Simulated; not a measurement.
# Rb in [Kr] 5s1: an all-electron calculation

Aim: the levels, the sizes of the orbitals and the parts of the energy of neutral rubidium.

The numbers are computed with a radial shooting solver on a logarithmic mesh, Libxc functionals (scalar-relativistic Kohn-Sham, r2SCAN, spin-polarised, spherical densities, finite nucleus; open shells are filled with parallel spins first), except any that are marked as measured or tabulated.

## 1. What is computed

* element: rubidium (Z = 37)
* charge: 0
* electrons: 37
* configuration: [Kr] 5s1
* nuclear rms radius: 4.2036 fm

Outer shells as boxes (Hund's rule):

Rb
```
[Kr] core
5s [↑ ]
```

## 2. The run

Input:

```text
Z 37
configuration [Kr] 5s1
relativity scalar-relativistic
functional r2scan,r2scan
spin polarised
nucleus finite rms 4.2036 fm
c 137.035999084
```

Q: Predict the outcome of this run.

As calculated:

| quantity | value |
| --- | --- |
| total energy | -2981.68263 hartree |
| exchange-correlation share of it | 3.39 % |
| −T/E | 1.0242 |
| highest occupied level | 5s up, -2.495 eV |
| most extended occupied level | 5s up, <r> = 5.22 bohr |
| radius at density 0.001 e/bohr³ | 4.57 bohr |
| maxima of the radial density | 3 |
| ionisation energy, NIST | 4.177 (exp.) eV |

The radial density shows 3 maxima for 5 occupied principal shells; where shells overlap, one shows as a shoulder or not at all. −T/E is 1.024: with relativity the kinetic term as defined here no longer equals −E. Minus the highest eigenvalue, 2.495 eV, is 60 % of the tabulated ionisation energy (4.177 eV); the potential of a semilocal functional falls off too fast, so its top eigenvalue is too shallow. 

**Sources of the measured values.**

NIST reports: ionisation energy of Rb 4.17713 eV.

Cost: the run behind this took 0.16 s (wall time) on one thread (processor not recorded).
